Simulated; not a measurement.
# CH3Cl2FMoOS: single points with varied inputs, part 2 of 2

Gaussian basis; the settings change from run to run. The steps go on from the part before.

## (7) revPBE/def2-SVPD

Set apart from the defaults: the search for lower states set to full.

in.yaml

```yaml
crystal:
  periodic: [false, false, false]
  atoms:
    - {symbol: C, position_ang: [0.469126, -1.670043, -0.114741]}
    - {symbol: O, position_ang: [-0.063077, -0.502502, -0.672814]}
    - {symbol: Mo, position_ang: [-0.436987, 1.180563, -0.056483]}
    - {symbol: F, position_ang: [-2.034553, 0.495470, 0.604571]}
    - {symbol: S, position_ang: [-0.855080, 2.278564, -1.758237]}
    - {symbol: Cl, position_ang: [-0.659777, 2.705817, 1.628080]}
    - {symbol: Cl, position_ang: [1.828227, 1.372454, 0.296758]}
    - {symbol: H, position_ang: [1.495500, -1.468546, 0.213781]}
    - {symbol: H, position_ang: [-0.131402, -1.993885, 0.740963]}
    - {symbol: H, position_ang: [0.471122, -2.448993, -0.878980]}
basis:
  gaussian: {orbitals: def2-SVPD}
hamiltonian: {xc: {name: revPBE}}
scf: {lower_state_search: full}
output: {forces: true}
```

On the command line:

```sh
$ dft run in.yaml --threads 2 --pin off --events-out ev --progress --plain --max-ram 32768MiB --backend cpu
```

Log, shortened:

```text
Functional definition: revPBE
  name "revPBE"
  cite "Zhang & Yang, Phys. Rev. Lett. 80, 890 (1998) doi:10.1103/PhysRevLett.80.890"
  cite "Perdew, Burke & Ernzerhof, Phys. Rev. Lett. 77, 3865 (1996) doi:10.1103/PhysRevLett.77.3865"
[...]
1859 factors; their error is unknown
[...]
mean field -43570.18753105 eV, -1601.1748588323 hartree, gradient 5.8e-5 eV, S^2 0.000000; 3 other end points of the search recorded, 0 dependent functions left out
[...]
reference -43570.18760131 eV, -1601.1748614143 hartree; 45, 45 occupied and 160, 160 virtual orbitals, 1859 factors
Total energy: -43570.18760131 eV, -1601.1748614143 hartree
Atom 0 at     0.469126    -1.670043    -0.114741 Å, force    -0.019599    -0.068243    -0.061047 eV/Å
Atom 1 at    -0.063077    -0.502502    -0.672814 Å, force     0.047499    -0.599666    -0.583545 eV/Å
Atom 2 at    -0.436987     1.180563    -0.056483 Å, force     0.264361     0.210128     0.556142 eV/Å
Atom 3 at    -2.034553     0.495470     0.604571 Å, force    -0.897941    -0.377673     0.332362 eV/Å
Atom 4 at    -0.855080     2.278564    -1.758237 Å, force    -0.298723     0.719767    -1.156643 eV/Å
Atom 5 at    -0.659777     2.705817     1.628080 Å, force    -0.111014     0.573000     0.592462 eV/Å
Atom 6 at     1.828227     1.372454     0.296758 Å, force     0.779848     0.069772     0.091924 eV/Å
Atom 7 at     1.495500    -1.468546     0.213781 Å, force     0.496572     0.071765     0.167951 eV/Å
Atom 8 at    -0.131402    -1.993885     0.740963 Å, force    -0.277513    -0.178168     0.432055 eV/Å
Atom 9 at     0.471122    -2.448993    -0.878980 Å, force     0.016509    -0.420682    -0.371659 eV/Å
Dipole moment:     0.152451    -0.633784    -0.220316 e Å
```

Wall time 14 s (2 threads of AMD EPYC 7R13, shared host); peak memory 0.73 GiB.

Largest force 1.395 eV/Å, dipole 3.31 D.

## (8) B2PLYP/def2-TZVPP

Changes to in.yaml since step 7:

```diff
@@ -14,5 +14,4 @@
 basis:
-  gaussian: {orbitals: def2-SVPD}
-hamiltonian: {xc: {name: revPBE}}
-scf: {lower_state_search: full}
+  gaussian: {orbitals: def2-TZVPP}
+hamiltonian: {xc: {name: B2PLYP}}
 output: {forces: true}
```

On the command line:

```sh
$ dft run in.yaml --threads 2 --pin off --events-out ev --progress --plain --max-ram 32768MiB --backend cuda --devices 0, --max-vram 18GiB
```

Log, shortened:

```text
Functional definition: B2PLYP
  name "B2PLYP"
  cite "Grimme, J. Chem. Phys. 124, 034108 (2006) doi:10.1063/1.2148954"
  cite "Becke, Phys. Rev. A 38, 3098 (1988) doi:10.1103/PhysRevA.38.3098"
  cite "Lee, Yang & Parr, Phys. Rev. B 37, 785 (1988) doi:10.1103/PhysRevB.37.785"
[...]
1967 factors; integrals over basis functions are off by at most 9.7e-4 eV
[...]
mean field -43562.68721204 eV, -1600.8992271926 hartree, gradient 5.0e-6 eV, S^2 0.000000; 0 other end points of the search recorded, 0 dependent functions left out
18 core orbitals not correlated: weight in the atoms' cores, before any rotation towards them, 1.000 or more for the frozen orbitals, at most 0.000 for the correlated occupied ones
reference -43562.68741529 eV, -1600.8992346618 hartree; 27, 27 occupied and 272, 272 virtual orbitals, 1967 factors
second order -62.91289302 eV of doubles, -0.00000000 eV of singles
[...]
Atom 0 at     0.469126    -1.670043    -0.114741 Å, force     0.209002    -0.528903     0.182285 eV/Å
Atom 1 at    -0.063077    -0.502502    -0.672814 Å, force    -0.011262    -0.305174    -0.504756 eV/Å
Atom 2 at    -0.436987     1.180563    -0.056483 Å, force     0.325444    -0.137368     0.982165 eV/Å
Atom 3 at    -2.034553     0.495470     0.604571 Å, force    -0.586550    -0.221523     0.174418 eV/Å
Atom 4 at    -0.855080     2.278564    -1.758237 Å, force    -0.275109     0.672790    -1.089023 eV/Å
Atom 5 at    -0.659777     2.705817     1.628080 Å, force    -0.082249     0.343712     0.274033 eV/Å
Atom 6 at     1.828227     1.372454     0.296758 Å, force     0.473110     0.046870     0.019350 eV/Å
Atom 7 at     1.495500    -1.468546     0.213781 Å, force    -0.113182    -0.000437    -0.034797 eV/Å
Atom 8 at    -0.131402    -1.993885     0.740963 Å, force     0.058866     0.052870    -0.088329 eV/Å
Atom 9 at     0.471122    -2.448993    -0.878980 Å, force     0.001931     0.077162     0.084655 eV/Å
Dipole moment:     0.135855    -0.583345    -0.335885 e Å
```

Wall time 14 s (1 × H100 (card shared with other runs) with 2 threads of AMD EPYC 7R13, shared host); peak host memory 1.8 GiB.

Largest force 1.309 eV/Å, dipole 3.30 D.

## (9) HSE06/def2-mTZVPP

Options: a point charge of 2.00 e beside it, D3(BJ) dispersion, the search for lower states set to full.

Changes to in.yaml since step 8:

```diff
@@ -14,4 +14,5 @@
 basis:
-  gaussian: {orbitals: def2-TZVPP}
-hamiltonian: {xc: {name: B2PLYP}}
+  gaussian: {orbitals: def2-mTZVPP, point_charges: [{charge: 2.00, position_ang: [5.133, -0.952, -0.843]}]}
+hamiltonian: {xc: {name: HSE06}, dispersion: d3bj}
+scf: {lower_state_search: full}
 output: {forces: true}
```

On the command line:

```sh
$ dft run in.yaml --threads 2 --pin off --events-out ev --progress --plain --max-ram 32768MiB --backend cpu
```

Log, shortened:

```text
Functional definition: HSE06
  name "HSE06"
  cite "Heyd, Scuseria & Ernzerhof, J. Chem. Phys. 118, 8207 (2003) doi:10.1063/1.1564060"
  cite "Krukau, Vydrov, Izmaylov & Scuseria, J. Chem. Phys. 125, 224106 (2006) doi:10.1063/1.2404663"
  cite "Heyd & Scuseria, J. Chem. Phys. 120, 7274 (2004) doi:10.1063/1.1668634"
  cite "Ernzerhof & Perdew, J. Chem. Phys. 109, 3313 (1998) doi:10.1063/1.476928"
  cite "Perdew, Burke & Ernzerhof, Phys. Rev. Lett. 77, 3865 (1996) doi:10.1103/PhysRevLett.77.3865"
  parent pbe
[...]
  # The whole range is PBE's own exchange, as in plane waves. The composition of these papers is wPBEh.
[...]
1848 factors; integrals over basis functions are off by at most 1.0e-3 eV
124 factors; integrals over basis functions are off by at most 4.4e-7 eV
[...]
Atom 0 at     0.469126    -1.670043    -0.114741 Å, force    -0.404166     0.116336    -0.133495 eV/Å
Atom 1 at    -0.063077    -0.502502    -0.672814 Å, force     0.615667    -1.084430    -0.440023 eV/Å
Atom 2 at    -0.436987     1.180563    -0.056483 Å, force    -1.870358     0.871289     0.769383 eV/Å
Atom 3 at    -2.034553     0.495470     0.604571 Å, force    -0.046686    -0.055879    -0.138584 eV/Å
Atom 4 at    -0.855080     2.278564    -1.758237 Å, force    -0.085453     0.162097    -0.260216 eV/Å
Atom 5 at    -0.659777     2.705817     1.628080 Å, force     0.196817    -0.062656    -0.144682 eV/Å
Atom 6 at     1.828227     1.372454     0.296758 Å, force     1.827514    -0.168379     0.035604 eV/Å
Atom 7 at     1.495500    -1.468546     0.213781 Å, force     0.122914     0.055709     0.194905 eV/Å
Atom 8 at    -0.131402    -1.993885     0.740963 Å, force     0.075479    -0.067009     0.030762 eV/Å
Atom 9 at     0.471122    -2.448993    -0.878980 Å, force    -0.078840    -0.094362    -0.031527 eV/Å
Dipole moment:    -0.765519    -0.157421    -0.205525 e Å
```

Run time: 19 s. Hardware: 2 threads of AMD EPYC 7R13, shared host; peak memory 0.75 GiB.

Largest force 2.202 eV/Å, dipole 3.88 D.

## (10) B2GP-PLYP/def2-TZVPP

Options: charge -1, multiplicity 2, a grid of angular degree 23.

Changes to in.yaml since step 9:

```diff
@@ -14,5 +14,6 @@
 basis:
-  gaussian: {orbitals: def2-mTZVPP, point_charges: [{charge: 2.00, position_ang: [5.133, -0.952, -0.843]}]}
-hamiltonian: {xc: {name: HSE06}, dispersion: d3bj}
-scf: {lower_state_search: full}
+  gaussian: {orbitals: def2-TZVPP, final_grid: {core_spheres: 8, valence_spheres: 7, degree: 23}}
+total_charge: -1
+magnetization: {spin_polarized: true, initial_magnetization: 1}
+hamiltonian: {xc: {name: B2GP-PLYP}}
 output: {forces: true}
```

On the command line:

```sh
$ dft run in.yaml --threads 2 --pin off --events-out ev --progress --plain --max-ram 32768MiB --backend cuda --devices 0, --max-vram 18GiB
```

Log, shortened:

```text
Functional definition: B2GP-PLYP
  name "B2GP-PLYP"
  cite "Karton, Tarnopolsky, Lamère, Schatz & Martin, J. Phys. Chem. A 112, 12868 (2008) doi:10.1021/jp801805p"
  cite "Becke, Phys. Rev. A 38, 3098 (1988) doi:10.1103/PhysRevA.38.3098"
  cite "Lee, Yang & Parr, Phys. Rev. B 37, 785 (1988) doi:10.1103/PhysRevB.37.785"
[...]
1967 factors; integrals over basis functions are off by at most 9.7e-4 eV
[...]
mean field -43556.14416565 eV, -1600.6587746727 hartree, gradient 8.2e-6 eV, S^2 0.772729; 4 other end points of the search recorded, 0 dependent functions left out
18 core orbitals not correlated: weight in the atoms' cores, before any rotation towards them, 1.000 or more for the frozen orbitals, at most 0.000 for the correlated occupied ones
reference -43556.14431068 eV, -1600.6587800025 hartree; 28, 27 occupied and 271, 272 virtual orbitals, 1967 factors
[...]
Atom 0 at     0.469126    -1.670043    -0.114741 Å, force     0.105153     0.597416    -0.132651 eV/Å
Atom 1 at    -0.063077    -0.502502    -0.672814 Å, force     0.217176    -3.127124    -0.627967 eV/Å
Atom 2 at    -0.436987     1.180563    -0.056483 Å, force     0.392581     2.171865     0.145425 eV/Å
Atom 3 at    -2.034553     0.495470     0.604571 Å, force    -1.407959    -1.004120     0.605275 eV/Å
Atom 4 at    -0.855080     2.278564    -1.758237 Å, force    -0.354746     0.953329    -1.466836 eV/Å
Atom 5 at    -0.659777     2.705817     1.628080 Å, force    -0.271683     0.899485     1.223784 eV/Å
Atom 6 at     1.828227     1.372454     0.296758 Å, force     1.305062    -0.078305     0.166587 eV/Å
Atom 7 at     1.495500    -1.468546     0.213781 Å, force    -0.075068    -0.234521     0.036547 eV/Å
Atom 8 at    -0.131402    -1.993885     0.740963 Å, force     0.064271    -0.106539    -0.057497 eV/Å
Atom 9 at     0.471122    -2.448993    -0.878980 Å, force     0.025212    -0.071486     0.107334 eV/Å
Dipole moment:     0.097260    -0.569891    -0.208382 e Å
```

Wall time 18 s (1 × H100 (card shared with other runs) with 2 threads of AMD EPYC 7R13, shared host); peak host memory 2.1 GiB.

Largest force 3.197 eV/Å, ⟨S²⟩ 0.773.

## (11) All runs side by side

| level | charge | multiplicity | geometry | functions | energy (eV) | time |
| --- | --- | --- | --- | --- | --- | --- |
| B3LYP/def2-mTZVPP | 0 | 1 | relaxed | 196 | -43597.166 | 42 s |
| PBE0/def2-SVPD | 0 | 3 | scaled | 205 | -43555.457 | 2.9 min |
| rPW86-PBE/cc-pVTZ-DK | 0 | 1 | relaxed | 311 | -152089.665 | 12 s |
| PBE0/ANO-RCC-VTZP | 0 | 3 | relaxed | 302 | -151985.481 | 28 s |
| PBEsol/x2c-TZVPPall | 0 | 1 | shaken | 340 | -151851.451 | 6.5 s |
| revPBE/def2-SVPD | 0 | 1 | relaxed | 205 | -43570.188 | 14 s |
| B2PLYP/def2-TZVPP | 0 | 1 | relaxed | 317 | -43579.674 | 14 s |
| HSE06/def2-mTZVPP | 0 | 1 | relaxed, point charge | 196 | -43575.840 | 19 s |
| B2GP-PLYP/def2-TZVPP | -1 | 2 | relaxed | 317 | -43576.558 | 18 s |

## (12) Outcome

This closing draws on all 2 parts.

| quantity | value |
| --- | --- |
| runs | 9 |
| quickest | PBEsol/x2c-TZVPPall, 6.5 s |
| slowest | PBE0/def2-SVPD, 2.9 min |
| spread of total energies, same state and geometry | 108519.5 eV |
| dipole, same state and geometry | 3.20 to 3.31 D |

**Reading.** Run time spans a factor of 27, from PBEsol/x2c-TZVPPall to PBE0/def2-SVPD. The jobs differ in tasks and options as well as level. The totals spread over 108519 eV; they can't be compared across methods or bases. Some of these runs are scalar-relativistic and others not, which shifts the totals of all-electron atoms past neon by eV; core potentials, where a basis has them, take the core out of the total altogether. At the PBE0-D4/def2-TZVP geometry and in the same state, runs without warnings or point charges leave forces up to 1.39 eV/Å (revPBE/def2-SVPD), against 2.2 eV/Å where the atoms were moved. At that geometry and state the dipole changes by 3 % between the lowest and highest value.
